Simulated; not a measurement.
**TiZn: antiphase boundaries**

This session works out the energy of an antiphase boundary, starting from TiZn.

Method: DFT PBE, scalar-relativistic, plane waves, PAW.

1 further run of the same task is left out (set aside as unsound or not needed).

## (1) Starting point

The structure is cubic, space group Pm-3m (No. 221). The conventional cell has a = 3.145 Å, b = 3.145 Å, c = 3.145 Å, α = 90.00°, β = 90.00°, γ = 90.00°. Around Ti (site symmetry m-3m) lie 8 Zn at 2.72 Å. Zn (site symmetry m-3m) is surrounded by 8 Ti at 2.72 Å.

As a file:

```cif
data_structure
_symmetry_space_group_name_H-M 'Pm-3m'
_symmetry_Int_Tables_number 221
_cell_length_a 3.1454
_cell_length_b 3.1454
_cell_length_c 3.1454
_cell_angle_alpha 90.000
_cell_angle_beta 90.000
_cell_angle_gamma 90.000
_cell_volume 31.12
loop_
_atom_site_label
_atom_site_type_symbol
_atom_site_symmetry_multiplicity
_atom_site_Wyckoff_symbol
_atom_site_fract_x
_atom_site_fract_y
_atom_site_fract_z
_atom_site_occupancy
Ti1 Ti 1 b 0.50000 0.50000 0.50000 1
Zn1 Zn 1 a 0.00000 0.00000 0.00000 1
```

It goes back to an entry of the Materials Project, which need not be the stable form.

It is the result of an earlier relaxation at this level (volume 15.56 Å³/atom; gap on the mesh: none (metal)).

## (2) A bulk reference on a matched mesh

To let mesh errors cancel, the bulk is computed in a cell built on the (110) plane.

input.yaml

```yaml
crystal:
  lattice:
    - [3.1453936312, 0.0, 0.0]
    - [0.0, 4.4482583323, 0.0]
    - [0.0, 0.0, 4.4482583323]
  atoms:
    - { symbol: Ti, position: [0.5, 0.5, 1.0] }
    - { symbol: Ti, position: [0.5, 1.0, 0.5] }
    - { symbol: Zn, position: [0.0, 0.0, 0.0] }
    - { symbol: Zn, position: [0.0, 0.5, 0.5] }
basis:
  ecutwfc: 420
kpoints:
  mp_grid: { grid: [10, 8, 8] }
hamiltonian:
  xc: pbe
scf:
  occupations: { method: gaussian, width: 0.1 }
output:
  forces: true
  stress: true
  eigenvalues: true
```

The run is started by

```console
$ dft run input.yaml --threads 2 --pin off --max-ram 5120MiB --backend cpu --events-out ev --progress --plain --runs-dir out
```

Output, cut to the lines that bear on the results:

```text
Warning: RAYON_NUM_THREADS=2 ignored (pool sized by the plan → 2); use --threads N
[...]
Pseudopotentials: kind: paw
Pseudopotential: Ti, paw, valence charge 12, recommended cutoff 420 eV (normal), Ti.paw
Pseudopotential: Zn, paw, valence charge 12, recommended cutoff 420 eV (normal), Zn.paw
Functional definition: PBE
[...]
Crystal: 4 atoms, lattice volume = 62.238 Å³
Basis set: ecut = 420 eV, 1243 PW (Γ), exchange–correlation on 48×60×60 points (8 copies of the dense FFT grid, shifted against one another)
Bands: 29, of which v1, the nominal top of the filled ones, is band 24 counted from 1 (23 counted from 0)
Symmetry: 32 space group operations
Space group: Pm-3m (ITA 221), of the structure as read, at distance tolerance 4.0e-5 Å
[...]
SCF converged after 7 iterations
Free energy (F): -11638.178689 eV
[...]
E sigma→0 (E₀):  -11638.176489 eV
Entropy (-TS):   -0.004401 eV (-1.100 meV/atom)
Fermi energy:    12.752687 eV
[...]
--- Forces (eV/Å), atoms counted from 1 ---
  atom   1  Ti    -0.00000000     0.00000000     0.00000000
  atom   2  Ti    -0.00000000     0.00000000     0.00000000
  atom   3  Zn     0.00000000     0.00000000     0.00000000
  atom   4  Zn    -0.00000000    -0.00000000     0.00000000
[...]
--- Stress (GPa, compression-positive) ---
        0.065519       0.000000       0.000000
        0.000000      -0.078191       0.000000
        0.000000       0.000000      -0.078191
  P = ⅓ Tr σ = -0.0303 GPa (-0.303 kbar)
--- Band table (eV; the first three rows and the last of 90) ---
[...]
```

Wall time 4.2 s (2 threads of Arm Neoverse V1, shared host); peak memory 0.42 GiB.

## (3) A bulk reference on a matched mesh


input.yaml: that of step 2 with these lines changed.

```diff
@@ -13,3 +13,3 @@
 kpoints:
-  mp_grid: { grid: [10, 8, 8] }
+  mp_grid: { grid: [16, 12, 16] }
 hamiltonian:
```

The run is started by

```console
$ dft run input.yaml --threads 2 --pin off --max-ram 5120MiB --backend cpu --events-out ev --progress --plain --runs-dir out
```

Output, cut to the lines that bear on the results:

```text
Warning: crystal.symmetry: narrowed to the stabiliser of the k-point mesh — unitary ops 32 → 16; excluded 16 operations that carry a point of the 16×12×16 mesh (shift [0, 0, 0]) off the mesh (the run samples exactly the mesh kpoints.mp_grid names, as under crystal.symmetry.detect: false, [...]
Warning: RAYON_NUM_THREADS=2 ignored (pool sized by the plan → 2); use --threads N
[...]
[... 3 set-up lines as earlier in the session ...]
[...]
Free energy (F): -11638.177713 eV
[...]
E sigma→0 (E₀):  -11638.175274 eV
Entropy (-TS):   -0.004877 eV (-1.219 meV/atom)
Fermi energy:    12.746478 eV
[...]
--- Forces (eV/Å), atoms counted from 1 ---
  atom   1  Ti    -0.00000000     0.00000000    -0.00000000
  atom   2  Ti    -0.00000000     0.00000000    -0.00000000
  atom   3  Zn     0.00000000     0.00000000     0.00000000
  atom   4  Zn     0.00000000     0.00000000     0.00000000
[...]
--- Stress (GPa, compression-positive) ---
       -0.033320       0.000000       0.000000
        0.000000      -0.018307       0.000000
        0.000000       0.000000      -0.020617
  P = ⅓ Tr σ = -0.0241 GPa (-0.241 kbar)
--- Band table (eV; the first three rows and the last of 567) ---
[...]
```

It took 25 s on 2 threads of Arm Neoverse V1, shared host; peak memory 0.93 GiB.

## (4) Next: the (110) antiphase boundary, species swapped

The upper half of the cell takes the other sublattice, which makes two boundaries. Atoms and height relax; energies count from the bulk on a matched mesh, -2909.5441 eV an atom.

The cell holds 8 Ti, 8 Zn: a = 3.145 Å, b = 4.448 Å, c = 17.793 Å, α = 90.00°, β = 90.00°, γ = 90.00°.

## (5) Relaxing it

input.yaml

```yaml
crystal:
  lattice:
    - [3.1453936312, 0.0, 0.0]
    - [0.0, 4.4482583323, 0.0]
    - [0.0, 0.0, 17.7930333293]
  atoms:
    - { symbol: Ti, position: [0.5, 0.5, 0.25] }
    - { symbol: Ti, position: [0.5, 0.0, 0.125] }
    - { symbol: Zn, position: [0.0, 0.0, 0.0] }
    - { symbol: Zn, position: [0.0, 0.5, 0.125] }
    - { symbol: Zn, position: [0.5, 0.5, 0.5] }
    - { symbol: Ti, position: [0.5, 1.0, 0.375] }
    - { symbol: Zn, position: [0.0, 1.0, 0.25] }
    - { symbol: Zn, position: [0.0, 0.5, 0.375] }
    - { symbol: Zn, position: [0.5, 0.5, 0.75] }
    - { symbol: Zn, position: [0.5, 0.0, 0.625] }
    - { symbol: Ti, position: [0.0, 1.0, 0.5] }
    - { symbol: Ti, position: [0.0, 0.5, 0.625] }
    - { symbol: Ti, position: [0.5, 0.5, 0.0] }
    - { symbol: Zn, position: [0.5, 0.0, 0.875] }
    - { symbol: Ti, position: [0.0, 1.0, 0.75] }
    - { symbol: Ti, position: [0.0, 0.5, 0.875] }
basis:
  ecutwfc: 420
kpoints:
  mp_grid: { grid: [10, 8, 2] }
hamiltonian:
  xc: pbe
scf:
  occupations: { method: gaussian, width: 0.1 }
output:
  forces: true
  stress: true
  eigenvalues: true
  populations: true
  write_density: true
  write_potential: true
  elf: true
  volumetric_format: npy
relax:
  adjacent_minimum: "off"
  f_tol: 0.02
  max_steps: 45
  cell: { fix: [a, b, alpha, beta, gamma], stress_tol: 0.1 }
```

The run is started by

```console
$ dft run input.yaml --threads 2 --pin off --max-ram 5120MiB --backend cpu --events-out ev --progress --plain --runs-dir out
```

Output, cut to the lines that bear on the results:

```text
Warning: RAYON_NUM_THREADS=2 ignored (pool sized by the plan → 2); use --threads N
[...]
[... 4 set-up lines as earlier in the session ...]
[...]
Crystal: 16 atoms, lattice volume = 248.952 Å³
[...]
relax step   5: F+E_penalty+E_count = -46552.08132822 eV  Δ(F+E_penalty+E_count) = -3.443e-3 eV  max|allowed force component| = 6.115e-3 eV/Å  Δτ_max = 0.0191 Å  P = -0.713 GPa  Ω = 252.579 Å³  energy of the carried Pulay correction = -1.302e-3 eV  fix = [a, b, alpha, beta, gamma]  [...]
SCF iter   2: F=—  HF=-46552.082500 eV  |F-HF|=—  |Δ(HF+E_count)|=   6.38e-4  Δρ=1.55e-4  dr2=2.27e-6  ethr=2.62e-9  ⟨swp⟩=2.0  Hψ=9591  notcnv=0
```

(Continued in part 2 of 3.)
